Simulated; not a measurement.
# MgSi (P4/mmm): reference runs

Reference runs on MgSi: the cell as given and a disturbed copy.

All numbers are computed with an electronic-structure code; they aren't measurements. Logs are shortened: lines on timing, memory, paths and dates and some standing lists are left out, and cuts for length are marked.

**1. The structure**

It takes space group P4/mmm (No. 123, tetragonal). The conventional cell has a = 2.908 Å, b = 2.908 Å, c = 4.103 Å, α = 90.00°, β = 90.00°, γ = 90.00°. Si (site symmetry 4/mmm) has 8 Mg at 2.90 Å and 4 Si at 2.91 Å as nearest neighbours. Mg (site symmetry 4/mmm) has 8 Si at 2.90 Å and 4 Mg at 2.91 Å as nearest neighbours.

The cell comes from a database or a generator and needn't be the stable form of this composition.

**2. Single point, PBE**

Input file input.yaml:

```yaml
crystal:
  lattice:
    - [2.908394, 0.0, 0.0]
    - [0.0, 2.908394, 0.0]
    - [0.0, 0.0, 4.103427]
  atoms:
    - { symbol: Si, position: [0.5, 0.5, 0.5] }
    - { symbol: Mg, position: [0.0, 0.0, 0.0] }
kpoints:
  mp_grid: { grid: [9, 9, 7] }
scf:
  occupations: { method: fermi_dirac, width: 0.05 }
hamiltonian:
  xc: pbe
  pseudopotentials: { kind: all_electron, lapw: { basis_error: 0.001 } }
output:
  forces: true
  stress: true
  eigenvalues: true
  populations: true
```

Potentials or basis: all-electron LAPW, scalar-relativistic.

Started as:

```bash
dft run input.yaml --threads 1 --pin off --max-ram 3072MiB --backend cpu --events-out ev --progress --plain --runs-dir out
```

Output:

```text
Warning: RAYON_NUM_THREADS=1 ignored (pool sized by the plan → 1); use --threads N
Si: projections on atomic orbitals take those of the free atom 1s2 2s2 2p6 3s2 3p2, of charge +0.00 (hamiltonian.pseudopotentials.projection_atoms)
Mg: projections on atomic orbitals take those of the free atom 1s2 2s2 2p6 3s2, of charge +0.00 (hamiltonian.pseudopotentials.projection_atoms)
LAPW: plane waves up to 6.038 Å⁻¹, error target 1.0e-3 eV per atom; small_component_spin mean_spin; Mg in spheres of 1.454 Å, 10 of its electrons in bands, Dirac shells []; Si in spheres of 1.451 Å, 12 of its electrons in bands, Dirac shells [] (how accurate: hamiltonian.pseudopotentials.lapw.basis_error, Limitations)
Engine: dft, x86_64-unknown-linux-gnu
Pseudopotentials: kind: all_electron
Pseudopotential: Si, LAPW, valence charge 12, lapw/all_electron/scalar/gaussian/Si, Koelling and Harmon's equation, gaussian nucleus
Pseudopotential: Mg, LAPW, valence charge 10, lapw/all_electron/scalar/gaussian/Mg, Koelling and Harmon's equation, gaussian nucleus
Functional definition: PBE
  parameter kappa = 0.804
  parameter beta = 0.06672455060314922
  exchange = pbe_x(kappa = kappa, mu = beta*pi^2/3)
  correlation = pbe_c(beta = beta)
Crystal: 2 atoms, lattice volume = 34.710 Å³
Basis set: ecut = 138.881406464849 eV, 123 PW (Γ), exchange–correlation at level 2
Bands: 15, of which v1, the nominal top of the filled ones, is band 11 counted from 1 (10 counted from 0)
Symmetry: 16 space group operations
Space group: P4/mmm (ITA 123), of the structure as read, at distance tolerance 3.3e-5 Å
k-points: 60 of 567
Non-local potential: Si, projectors of the file, none
Non-local potential: Mg, projectors of the file, none
Initial density: superposition of atomic densities (chi_scale 0.1, normalization cell, long waves kept (reshape's long-wave potential 0.00 eV rms))
Initial wavefunctions: plane waves of lowest kinetic energy (no species holds an atomic orbital)
Functional: x = pbe(κ = 0.804, μ = 0.2195149727645171), c = pbe(β = 0.06672455060314922)
iter 1 solved again at ethr=1.56e-3 eV; its pass at ethr=1.00e-1 eV (dr2=3.44e-1 eV) is discarded
SCF iter   1: F=—  HF=-13343.553709 eV  |F-HF|=—  |Δ(HF+E_count)|=         —  Δρ=2.06e-2  dr2=3.44e-1  ethr=1.56e-3  ⟨swp⟩=2.1  Hψ=6390  notcnv=0
preconditioner: auto → none  [metal: Δε(μ)=0.030 eV  Ē_g=9.096 eV  σ=0.050 eV  W_gap=0.15  n_scr=6 (ndim 8)  ℏωp=15.4 eV  f_vac=0.000  D(μ)=0.90/eV (n_scr^D=6)  sad-step TF]
SCF iter   2: F=—  HF=-13343.472659 eV  |F-HF|=—  |Δ(HF+E_count)|=   8.10e-2  Δρ=1.39e-2  dr2=1.63e-1  ethr=1.56e-3  ⟨swp⟩=2.0  Hψ=2806  notcnv=0
iter 3 solved again at ethr=5.88e-5 eV; its pass at ethr=7.41e-4 eV (dr2=1.29e-2 eV) is discarded
SCF iter   3: F=—  HF=-13343.431447 eV  |F-HF|=—  |Δ(HF+E_count)|=   4.12e-2  Δρ=3.53e-3  dr2=1.30e-2  ethr=5.88e-5  ⟨swp⟩=2.0  Hψ=4740  notcnv=0
SCF iter   4: F=—  HF=-13343.426374 eV  |F-HF|=—  |Δ(HF+E_count)|=         —  Δρ=8.92e-4  dr2=9.22e-4  ethr=5.88e-5  ⟨swp⟩=2.8  Hψ=2865  notcnv=0
the basis was enlarged: its passes take 50.0 KiB over the memory plan, 1 of 1 planned eigensolver slots
SCF iter   5: F=—  HF=-13343.426063 eV  |F-HF|=—  |Δ(HF+E_count)|=   3.11e-4  Δρ=2.57e-4  dr2=7.19e-5  ethr=4.19e-6  ⟨swp⟩=2.0  Hψ=2578  notcnv=0
SCF iter   6: F=—  HF=-13343.426044 eV  |F-HF|=—  |Δ(HF+E_count)|=   1.89e-5  Δρ=4.39e-5  dr2=1.96e-6  ethr=3.27e-7  ⟨swp⟩=2.0  Hψ=2580  notcnv=0
SCF iter   7: F=-13343.426044 eV  HF=-13343.426044 eV  |F-HF|=3.09e-9  |Δ(HF+E_count)|=   4.81e-7  Δρ=1.75e-6  dr2=2.04e-9  ethr=8.93e-9  ⟨swp⟩=2.2  Hψ=2596  notcnv=0
SCF 1 converged in 7 iterations: F = -13343.426044 eV  dr2 = 2.04e-9
SCF converged after 7 iterations
Free energy (F): -13343.426044 eV
Harris-Foulkes:  -13343.426044 eV  (|F-HF|=3.09e-9)
Internal energy: -13343.418824 eV  (E = F + TS)
E sigma→0 (E₀):  -13343.422434 eV
Entropy (-TS):   -0.007220 eV (-3.610 meV/atom)
Fermi energy:    8.795401 eV
--- Per-component energies (eV) ---
  E_band       = -1053.146129
  E_kinetic    = 13372.671646
  E_xc         = -1016.041671
  E_electrostatic = -25700.048799  (all electrons and nuclei)
  E_smearing   = -0.007220  (= −TS)
  E_closure    = 0.000000  (closes the sum)
  E_atoms      = -13336.746313  (free atoms, spherical and without spin; not in F)
  Σ components = -13343.426044   (vs F -13343.426044, Δ=0.00e0)
  Basis errors (estimates in eV, not in F): energy 2.2e-4 per atom: plane waves 1.8e-4 (9.3e-5 summed), levels above the bands 4.0e-49, relativity 5.0e-9, radial functions 3.4e-5, core shells 4.5e-12; eigenvalues (radial functions only) 4.0e-6; not estimated: angular momenta, meshes, grids; target (lapw.basis_error) 1.0e-3; muffin-tin radii Mg 1.454 Å, Si 1.451 Å
--- Forces (eV/Å), atoms counted from 1 ---
  atom   1  Si     0.00000000     0.00000000     0.00000000
  atom   2  Mg    -0.00000000     0.00000000     0.00000000
  max |Σ_I F_I| component: 2.47e-32 eV/Å
--- Stress (GPa, compression-positive) ---
        2.191862       0.000000       0.000000
        0.000000       2.191862       0.000000
        0.000000       0.000000      -4.278325
  P = ⅓ Tr σ = 0.0351 GPa (0.351 kbar)
--- Band table (eV; the first three rows and the last of 60) ---
  k-point 0: bands = ["-125.5111", "-81.5703", "-81.5703", "-81.5312", "-67.2729", "-34.0155", "-34.0153", "-34.0153", "-2.3340", "6.0852", "7.9376", "13.2759", "13.2759", "14.3489", "17.2675"]
  k-point 1: bands = ["-125.5111", "-81.5703", "-81.5703", "-81.5312", "-67.2729", "-34.0157", "-34.0153", "-34.0153", "-2.1943", "4.6888", "9.6769", "13.3536", "13.3536", "14.5079", "17.4044"]
  k-point 2: bands = ["-125.5111", "-81.5703", "-81.5703", "-81.5312", "-67.2729", "-34.0162", "-34.0152", "-34.0152", "-1.8148", "3.0439", "12.3792", "13.5489", "13.5489", "14.9624", "17.7705"]
  k-point 59: bands = ["-125.5109", "-81.5719", "-81.5719", "-81.5309", "-67.2659", "-34.0559", "-34.0557", "-34.0070", "4.5972", "6.6625", "7.1333", "7.8236", "10.3592", "10.6305", "10.7530"]
--- Löwdin populations: 2 sites ---
  site symbol       q [e]
     0     Si     15.0432
     1     Mg     10.7205
  spilling = 0.009086 (of n_electrons = 26.000000)
```

Wall time 2.1 s (1 thread of AMD EPYC 9R45 (Zen 5), shared host); peak memory 0.27 GiB.

What came out:

| Item | Value |
| --- | --- |
| Free energy | -13343.4260 eV |
| Pressure | 0.0 GPa |
| Band gap on the k mesh | none (metal or under the smearing width) |
| Loewdin charges | Si -1.04; Mg +1.28 e |

Stress tensor (GPa, compression positive):
```
 2.19  0.00  0.00
 0.00  2.19  0.00
 0.00  0.00 -4.28
```

Caveat: the atomic charges don't sum to the cell's charge.

**3. Single point, PBE (atoms moved at random, drawn with an rms of 0.05 Å)**

input.yaml, as its differences from that of step 2:

```diff
@@ -6,4 +6,4 @@
   atoms:
-    - { symbol: Si, position: [0.5, 0.5, 0.5] }
-    - { symbol: Mg, position: [0.0, 0.0, 0.0] }
+    - { symbol: Si, position: [0.506468, 0.480443, 0.488103] }
+    - { symbol: Mg, position: [-0.00439, 0.00805, 0.003082] }
 kpoints:
```

Potentials or basis: all-electron LAPW, scalar-relativistic.

Started as:

```bash
dft run input.yaml --threads 1 --pin off --max-ram 3072MiB --backend cpu --events-out ev --progress --plain --runs-dir out
```

Output:

```text
Warning: RAYON_NUM_THREADS=1 ignored (pool sized by the plan → 1); use --threads N
Si: projections on atomic orbitals take those of the free atom 1s2 2s2 2p6 3s2 3p2, of charge +0.00 (hamiltonian.pseudopotentials.projection_atoms)
Mg: projections on atomic orbitals take those of the free atom 1s2 2s2 2p6 3s2, of charge +0.00 (hamiltonian.pseudopotentials.projection_atoms)
LAPW: plane waves up to 6.072 Å⁻¹, error target 1.0e-3 eV per atom; small_component_spin mean_spin; Mg in spheres of 1.449 Å, 10 of its electrons in bands, Dirac shells []; Si in spheres of 1.357 Å, 12 of its electrons in bands, Dirac shells [] (how accurate: hamiltonian.pseudopotentials.lapw.basis_error, Limitations)
[... 9 set-up lines as earlier in the session ...]
Crystal: 2 atoms, lattice volume = 34.710 Å³
Basis set: ecut = 140.4759831599245 eV, 123 PW (Γ), exchange–correlation at level 2
Bands: 15, of which v1, the nominal top of the filled ones, is band 11 counted from 1 (10 counted from 0)
Symmetry: 1 space group operations
Space group: P1 (ITA 1), of the structure as read, at distance tolerance 3.3e-5 Å
k-points: 284 of 567 (time reversal used)
[... 5 set-up lines as earlier in the session ...]
iter 1 solved again at ethr=1.59e-3 eV; its pass at ethr=1.00e-1 eV (dr2=3.49e-1 eV) is discarded
SCF iter   1: F=—  HF=-13343.543122 eV  |F-HF|=—  |Δ(HF+E_count)|=         —  Δρ=2.11e-2  dr2=3.49e-1  ethr=1.59e-3  ⟨swp⟩=2.1  Hψ=30157  notcnv=0
preconditioner: auto → none  [metal: Δε(μ)=0.023 eV  Ē_g=9.099 eV  σ=0.050 eV  W_gap=0.11  n_scr=6 (ndim 8)  ℏωp=15.4 eV  f_vac=0.000  D(μ)=0.90/eV (n_scr^D=6)  sad-step TF]
SCF iter   2: F=—  HF=-13343.460882 eV  |F-HF|=—  |Δ(HF+E_count)|=   8.22e-2  Δρ=1.42e-2  dr2=1.65e-1  ethr=1.59e-3  ⟨swp⟩=2.0  Hψ=13094  notcnv=0
iter 3 solved again at ethr=7.31e-5 eV; its pass at ethr=7.50e-4 eV (dr2=1.61e-2 eV) is discarded
SCF iter   3: F=—  HF=-13343.418523 eV  |F-HF|=—  |Δ(HF+E_count)|=   4.24e-2  Δρ=3.94e-3  dr2=1.61e-2  ethr=7.31e-5  ⟨swp⟩=2.0  Hψ=22333  notcnv=0
SCF iter   4: F=—  HF=-13343.412597 eV  |F-HF|=—  |Δ(HF+E_count)|=         —  Δρ=7.58e-4  dr2=5.99e-4  ethr=7.31e-5  ⟨swp⟩=2.9  Hψ=13435  notcnv=0
the basis was enlarged: its passes take 60.7 KiB over the memory plan, 1 of 1 planned eigensolver slots
SCF iter   5: F=—  HF=-13343.412389 eV  |F-HF|=—  |Δ(HF+E_count)|=   2.08e-4  Δρ=2.01e-4  dr2=3.81e-5  ethr=2.72e-6  ⟨swp⟩=2.2  Hψ=12047  notcnv=0
SCF iter   6: F=—  HF=-13343.412381 eV  |F-HF|=—  |Δ(HF+E_count)|=   8.34e-6  Δρ=3.79e-5  dr2=1.34e-6  ethr=1.73e-7  ⟨swp⟩=2.0  Hψ=12014  notcnv=0
SCF iter   7: F=-13343.412381 eV  HF=-13343.412381 eV  |F-HF|=8.30e-9  |Δ(HF+E_count)|=   2.83e-7  Δρ=3.39e-6  dr2=7.54e-9  ethr=6.11e-9  ⟨swp⟩=2.4  Hψ=12153  notcnv=0
SCF 1 converged in 7 iterations: F = -13343.412381 eV  dr2 = 7.54e-9
SCF converged after 7 iterations
Free energy (F): -13343.412381 eV
Harris-Foulkes:  -13343.412381 eV  (|F-HF|=8.30e-9)
Internal energy: -13343.405097 eV  (E = F + TS)
E sigma→0 (E₀):  -13343.408739 eV
Entropy (-TS):   -0.007283 eV (-3.642 meV/atom)
Fermi energy:    8.790749 eV
--- Per-component energies (eV) ---
  E_band       = -1053.141380
  E_kinetic    = 13372.808805
  E_xc         = -1016.064339
  E_electrostatic = -25700.149563  (all electrons and nuclei)
  E_smearing   = -0.007283  (= −TS)
  E_closure    = 0.000000  (closes the sum)
  E_atoms      = -13336.746313  (free atoms, spherical and without spin; not in F)
  Σ components = -13343.412381   (vs F -13343.412381, Δ=0.00e0)
  Basis errors (estimates in eV, not in F): energy 3.5e-4 per atom: plane waves 3.0e-4 (1.6e-4 summed), levels above the bands 1.6e-49, relativity 1.1e-8, radial functions 4.3e-5, core shells 4.8e-12; eigenvalues (radial functions only) 3.4e-6; not estimated: angular momenta, meshes, grids; target (lapw.basis_error) 1.0e-3; muffin-tin radii Mg 1.449 Å, Si 1.357 Å
--- Forces (eV/Å), atoms counted from 1 ---
  atom   1  Si    -0.05538981     0.13863831     0.23242312
  atom   2  Mg     0.05539491    -0.13865104    -0.23239417
  max |Σ_I F_I| component: 2.90e-5 eV/Å
--- Stress (GPa, compression-positive) ---
        2.380977      -0.072584      -0.109555
       -0.072584       2.344052       0.274778
       -0.109555       0.274778      -3.927914
  P = ⅓ Tr σ = 0.2657 GPa (2.657 kbar)
--- Band table (eV; the first three rows and the last of 284) ---
  k-point 0: bands = ["-125.5094", "-81.5686", "-81.5684", "-81.5292", "-67.2713", "-34.0142", "-34.0137", "-34.0132", "-2.3385", "6.0858", "7.9352", "13.2637", "13.2695", "14.3509", "17.2450"]
  k-point 1: bands = ["-125.5094", "-81.5686", "-81.5684", "-81.5292", "-67.2713", "-34.0144", "-34.0137", "-34.0132", "-2.1991", "4.6898", "9.6736", "13.3428", "13.3470", "14.5072", "17.3802"]
  k-point 2: bands = ["-125.5094", "-81.5686", "-81.5684", "-81.5292", "-67.2713", "-34.0148", "-34.0137", "-34.0132", "-1.8205", "3.0465", "12.3725", "13.5396", "13.5428", "14.9538", "17.7387"]
  k-point 283: bands = ["-125.5093", "-81.5701", "-81.5687", "-81.5291", "-67.2673", "-34.0585", "-34.0154", "-34.0090", "1.0232", "3.7915", "7.6371", "10.7453", "12.7496", "13.5333", "15.4594"]
--- Löwdin populations: 2 sites ---
  site symbol       q [e]
     0     Si     15.0444
     1     Mg     10.7195
  spilling = 0.009082 (of n_electrons = 26.000000)
```

Run time: 12 s. Hardware: 1 thread of AMD EPYC 9R45 (Zen 5), shared host; peak memory 0.39 GiB.

Results:

```yaml
Free_energy: -13343.4124 eV
Pressure: 0.3 GPa
Largest_force: 0.276 eV/Å
Band_gap_on_the_k_mesh: none (metal or under the smearing width)
Loewdin_charges: Si -1.04; Mg +1.28 e
```

Forces on the atoms (eV/Å):
```
Si  -0.055  0.139  0.232
Mg   0.055 -0.139 -0.232
```

Stress tensor (GPa, compression positive):
```
 2.38 -0.07 -0.11
-0.07  2.34  0.27
-0.11  0.27 -3.93
```

Caveat: the atomic charges don't sum to the cell's charge.
